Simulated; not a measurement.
# GaBN (doublet): correlated methods under varied settings at distance N2–Ga3 = 2.028 Å

Aim: run GaBN (doublet) at one geometry under a spread of methods and options, and see what each costs and gives.

Method: the settings change from run to run; program: unnamed code, Gaussian basis.

30 further runs of the same task are left out: 1 for a known fault of the program, 1 for a mislabelled method, 25 that didn't finish, 3 set aside as unsound or not needed.

**1. What is computed**

The geometry derives from a PBE0/def2-TZVP stationary point (not a proven minimum). One bond is set to the value named and the two fragments are kept rigid. No spin-orbit coupling is included. The filled d shell of Ga may be among the frozen orbitals whatever the setting's name suggests; the logs give the count.

3 atoms, charge 0, spin multiplicity 2.

Atoms are counted from 1 here; the program's logs count them from 0.

Bond lengths: B1–N2 1.262 Å, N2–Ga3 2.028 Å. Angles: B1–N2–Ga3 180.0°.

Coordinates:

```
B     0.0000    0.0000    1.5173
N     0.0000    0.0000    0.2553
Ga    0.0000    0.0000   -1.7727
```

**2. CCSD(T) on ROHF/cc-pVDZ**

in.yaml reads:

```yaml
crystal:
  periodic: [false, false, false]
  atoms:
    - {symbol: B, position_ang: [0.000000, 0.000000, 1.517333]}
    - {symbol: N, position_ang: [0.000000, 0.000000, 0.255333]}
    - {symbol: Ga, position_ang: [0.000000, 0.000000, -1.772667]}
basis:
  gaussian: {orbitals: cc-pVDZ}
magnetization: {spin_polarized: false, initial_magnetization: 1}
correlation: {method: ccsd_t, electrons: outside_noble_gas}
scf: {lower_state_search: off}
```

Started as:

```sh
> dft run in.yaml --threads 1 --pin off --events-out ev --progress --plain --max-ram 2393MiB
```

What it wrote (excerpt; [...] marks lines left out):

```text
Functional definition: HF
  name "HF"
  cite "Fock, Z. Phys. 61, 126 (1930) doi:10.1007/BF01340294"
  parent pbe
[...]
593 factors; integrals over basis functions are off by at most 1.2e-3 eV
[...]
mean field -54485.87940885 eV, -2002.3191364196 hartree, gradient 1.1e-6 eV, S^2 0.750000; 0 other end points of the search recorded, 0 dependent functions left out
16 core orbitals not correlated: weight in the atoms' cores, before any rotation towards them, 0.988 or more for the frozen orbitals, at most 0.011 for the correlated occupied ones
reference -54485.87940885 eV, -2002.3191364196 hartree; 6, 5 occupied and 33, 34 virtual orbitals, 593 factors
second order -7.13642393 eV of doubles, -0.03167531 eV of singles
cycle   1  -7.15984063 eV  change    9.6e-3 eV  update   1.1e-1
[...]
cycle  12  -7.62346201 eV  change    4.3e-6 eV  update   9.5e-6
perturbative correction -0.35593135 eV, -0.0130802359 hartree
Total energy: -54493.85880221 eV, -2002.6123737171 hartree
Checks for a lower state left out: stability, starts, cluster_reference, orbital_swaps, neighbouring_geometries, increment
```

Wall time 1.3 s (1 thread of Arm Neoverse V1, shared host).

From the report: correlation -7.9794 eV; T1 0.030; largest double amplitude 0.09.

**3. MP2 on ROHF/cc-pVDZ**

Edit in.yaml of step 2 so:

```diff
@@ -9,3 +9,3 @@
 magnetization: {spin_polarized: false, initial_magnetization: 1}
-correlation: {method: ccsd_t, electrons: outside_noble_gas}
-scf: {lower_state_search: off}
+correlation: {method: mp2, electrons: valence}
+accuracy: high
```

Launched as before.

What it wrote (excerpt; [...] marks lines left out):

```text
Functional definition: HF
  name "HF"
  cite "Fock, Z. Phys. 61, 126 (1930) doi:10.1007/BF01340294"
  parent pbe
[...]
1096 factors; integrals over basis functions are off by at most 4.4e-9 eV
[...]
mean field -54485.87954129 eV, -2002.3191412868 hartree, gradient 1.2e-8 eV, S^2 0.750000; 3 other end points of the search recorded, 0 dependent functions left out
[...]
11 core orbitals not correlated: weight in the atoms' cores, before any rotation towards them, 1.000 or more for the frozen orbitals, at most 0.000 for the correlated occupied ones
reference -54485.87954129 eV, -2002.3191412868 hartree; 11, 10 occupied and 33, 34 virtual orbitals, 1096 factors
second order -7.58329152 eV of doubles, -0.03167788 eV of singles
Total energy: -54493.49451070 eV, -2002.5989862508 hartree
```

Run time: 5.5 s. Hardware: 1 thread of Arm Neoverse V1, shared host.

**4. BCCD on UHF/cc-pVDZ**

Edit in.yaml of step 3 so:

```diff
@@ -8,4 +8,5 @@
   gaussian: {orbitals: cc-pVDZ}
-magnetization: {spin_polarized: false, initial_magnetization: 1}
-correlation: {method: mp2, electrons: valence}
-accuracy: high
+magnetization: {spin_polarized: true, initial_magnetization: 1}
+correlation: {method: bccd, electrons: outside_noble_gas}
+scf: {lower_state_search: off}
+output: {forces: true}
```

The command is unchanged.

What it wrote (excerpt; [...] marks lines left out):

```text
Functional definition: HF
  name "HF"
  cite "Fock, Z. Phys. 61, 126 (1930) doi:10.1007/BF01340294"
  parent pbe
[...]
593 factors; integrals over basis functions are off by at most 1.2e-3 eV
[...]
mean field -54486.01194661 eV, -2002.3240070927 hartree, gradient 7.8e-6 eV, S^2 0.846356; 0 other end points of the search recorded, 0 dependent functions left out
16 core orbitals not correlated: weight in the atoms' cores, before any rotation towards them, 0.985 or more for the frozen orbitals, at most 0.013 for the correlated occupied ones
reference -54486.01194661 eV, -2002.3240070927 hartree; 6, 5 occupied and 33, 34 virtual orbitals, 593 factors
second order -6.97031773 eV of doubles, -0.00000000 eV of singles
cycle   1  -7.02836904 eV  change   -5.8e-2 eV  update   1.0e-1
[...]
cycle  17  -7.45958290 eV  change    5.1e-7 eV  update   4.1e-7
[...]
Total energy: -54493.47152951 eV, -2002.5981417079 hartree
Atom 0 at     0.000000     0.000000     1.517333 Å, force     0.000000    -0.000000     0.997176 eV/Å
Atom 1 at     0.000000     0.000000     0.255333 Å, force    -0.000000    -0.000000    -2.373300 eV/Å
Atom 2 at     0.000000     0.000000    -1.772667 Å, force    -0.000000     0.000000     1.376124 eV/Å
Dipole moment:    -0.000000    -0.000000    -0.316146 e Å
Checks for a lower state left out: starts, cluster_reference, orbital_swaps, neighbouring_geometries, increment
```

It took 6 s on 1 thread of Arm Neoverse V1, shared host.

From the report: ⟨S²⟩ of the determinant 0.846 (pure doublet: 0.75); correlation -7.4596 eV; largest double amplitude 0.09.

**5. CISD/cc-pVDZ**

in.yaml reads:

```yaml
crystal:
  periodic: [false, false, false]
  atoms:
    - {symbol: B, position_ang: [0.000000, 0.000000, 1.517333]}
    - {symbol: N, position_ang: [0.000000, 0.000000, 0.255333]}
    - {symbol: Ga, position_ang: [0.000000, 0.000000, -1.772667]}
basis:
  gaussian: {orbitals: cc-pVDZ}
magnetization: {spin_polarized: false, initial_magnetization: 1}
hamiltonian: {pseudopotentials: {relativity: none}}
correlation: {active_space: {ras: {orbitals: [10, 1, 33], electrons: 21, max_holes: 2, max_particles: 2}, fixed_orbitals: true}}
output: {forces: true}
```

Same command.

What it wrote (excerpt; [...] marks lines left out):

```text
Functional definition: HF
  name "HF"
  cite "Fock, Z. Phys. 61, 126 (1930) doi:10.1007/BF01340294"
  parent pbe
[...]
593 factors; integrals over basis functions are off by at most 1.2e-3 eV
[...]
mean field -54485.87940885 eV, -2002.3191364196 hartree, gradient 1.1e-6 eV, S^2 0.750000; 3 other end points of the search recorded, 0 dependent functions left out
reference -54485.87940885 eV, -2002.3191364196 hartree; 22, 21 occupied and 33, 34 virtual orbitals, 593 factors
state -54493.16315311 eV, -2002.5868090843 hartree
[...]
Total energy: -54493.16315311 eV, -2002.5868090843 hartree
Atom 0 at     0.000000     0.000000     1.517333 Å, force     0.000000    -0.000000     0.483735 eV/Å
Atom 1 at     0.000000     0.000000     0.255333 Å, force    -0.000000     0.000000    -2.044155 eV/Å
Atom 2 at     0.000000     0.000000    -1.772667 Å, force     0.000000     0.000000     1.560420 eV/Å
Dipole moment:     0.000000     0.000000    -0.269624 e Å
```

Run time: 31 s. Hardware: 1 thread of Arm Neoverse V1, shared host.

From the report: 72,199 determinants.

**6. All runs side by side**

Where basis and cores are those of an earlier UCCSDT(Q)/cc-pVDZ run (-54493.9200 eV), and the state is the same kind, the miss against it is given.

```
                  level         correlated  functions  energy (eV)  from UCCSDT(Q) (meV)   time
CCSD(T) on ROHF/cc-pVDZ  outside noble gas         55  -54493.8588                  61.2  1.3 s
    MP2 on ROHF/cc-pVDZ            valence         55  -54493.4945                        5.5 s
    BCCD on UHF/cc-pVDZ  outside noble gas         55  -54493.4715                 448.4    6 s
           CISD/cc-pVDZ            valence         55  -54493.1632                         31 s
```

**7. Outcome**

| quantity | value |
| --- | --- |
| runs | 4 |
| quickest | CCSD(T) on ROHF/cc-pVDZ, 1.3 s |
| slowest | CISD/cc-pVDZ, 31 s |

Total energies in different bases, with other cores or another treatment of relativity can't be set against each other. CISD/cc-pVDZ took 24 times as long as CCSD(T) on ROHF/cc-pVDZ; the jobs differ in more than the method. Among the correlated runs with a miss given, it spans +61 to +448 meV.
